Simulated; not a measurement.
# BGeH (triplet): trial inputs and their diagnosis

1 input is run for BGeH (triplet) as typed; the log has to tell whether the result can be used and what must change.

Computed with an electronic-structure code, Gaussian basis. Level: the settings change from run to run.

19 further runs of the same task are left out: 9 that didn't finish, 10 set aside as unsound or not needed.

## (1) The geometry

The geometry is a PBE0/def2-TZVP stationary point (not a proven minimum) of the parent state, kept for this charge and spin. No spin-orbit coupling is included. The filled d shell of Ge may be among the frozen orbitals whatever the setting's name suggests; the logs give the count.

3 atoms, charge 0, spin multiplicity 3.

Atoms are counted from 1 here; the program's logs count them from 0.

Bond lengths: Ge1–B2 1.963 Å, B2–H3 1.188 Å. Angles: Ge1–B2–H3 180.0°.

## (2) Input 1

File in.yaml:

```yaml
crystal:
  periodic: [false, false, false]
  atoms:
    - {symbol: Ge, position_ang: [0.000000, 0.000000, 1.704490]}
    - {symbol: B, position_ang: [0.000000, 0.000000, -0.258320]}
    - {symbol: H, position_ang: [0.000000, 0.000000, -1.446169]}
basis:
  gaussian: {orbitals: cc-pVDZ}
magnetization: {spin_polarized: true, initial_magnetization: 8}
hamiltonian: {pseudopotentials: {relativity: scalar}}
correlation: {method: bccd, electrons: valence}
```

Run with:

```console
$ dft run in.yaml --threads 1 --pin off --events-out ev --progress --plain --max-ram 2393MiB
```

Output:

```text
Functional definition: HF
  name "HF"
  cite "Fock, Z. Phys. 61, 126 (1930) doi:10.1007/BF01340294"
  parent pbe
  exchange = exact_x
  correlation = 0
506 factors; integrals over basis functions are off by at most 9.9e-4 eV
mean field evaluation 1: about -57605.3002 eV, gradient 7.3e0 eV
mean field evaluation 2: about -57605.3936 eV, gradient 7.5e0 eV
mean field evaluation 4: about -57606.1056 eV, gradient 6.8e-1 eV
mean field evaluation 8: about -57606.1236 eV, gradient 4.3e-3 eV
mean field evaluation 16: about -57606.1041 eV, gradient 9.5e-1 eV
mean field evaluation 32: about -57602.5682 eV, gradient 2.1e-2 eV
mean field -57606.12357729 eV, -2116.9859946324 hartree, gradient 1.7e-6 eV, S^2 20.002125; 0 other end points of the search recorded, 0 dependent functions left out
10 core orbitals not correlated: weight in the atoms' cores, before any rotation towards them, 1.000 or more for the frozen orbitals, at most 0.000 for the correlated occupied ones
reference -57606.12357729 eV, -2116.9859946324 hartree; 13, 5 occupied and 23, 31 virtual orbitals, 506 factors
second order -1.45426834 eV of doubles, -0.00000000 eV of singles
cycle   1  -1.68074409 eV  change   -2.3e-1 eV  update   3.9e-2
cycle   2  -1.76738157 eV  change   -8.7e-2 eV  update   1.2e-2
cycle   3  -1.77100924 eV  change   -3.6e-3 eV  update   3.7e-3
cycle   4  -1.77075435 eV  change    2.5e-4 eV  update   1.4e-3
cycle   5  -1.77068434 eV  change    7.0e-5 eV  update   4.3e-4
cycle   6  -1.77063240 eV  change    5.2e-5 eV  update   1.0e-4
cycle   7  -1.77065444 eV  change   -2.2e-5 eV  update   3.2e-5
cycle   8  -1.77065971 eV  change   -5.3e-6 eV  update   1.4e-5
Total energy: -57607.89423700 eV, -2117.0510651767 hartree
Relativity: scalar
```

Run time: 2.6 s. Hardware: 1 thread of AMD EPYC, shared host.

What is wrong: The run converged, which proves nothing about the input. Far too many unpaired electrons are asked for. Its energy belongs to the state of multiplicity 9, not to the triplet that was meant. Fix: set initial_magnetization to that of the wanted state.

## (3) How the runs ended

```csv
input,level,ended,cause,time
1,BCCD on UHF/cc-pVDZ,converged,far too many unpaired electrons are asked for,2.6 s
```

1 converged. The input that converges on a wrong geometry or spin is the dangerous one: no error points at it, so geometry and ⟨S²⟩ have to be checked.
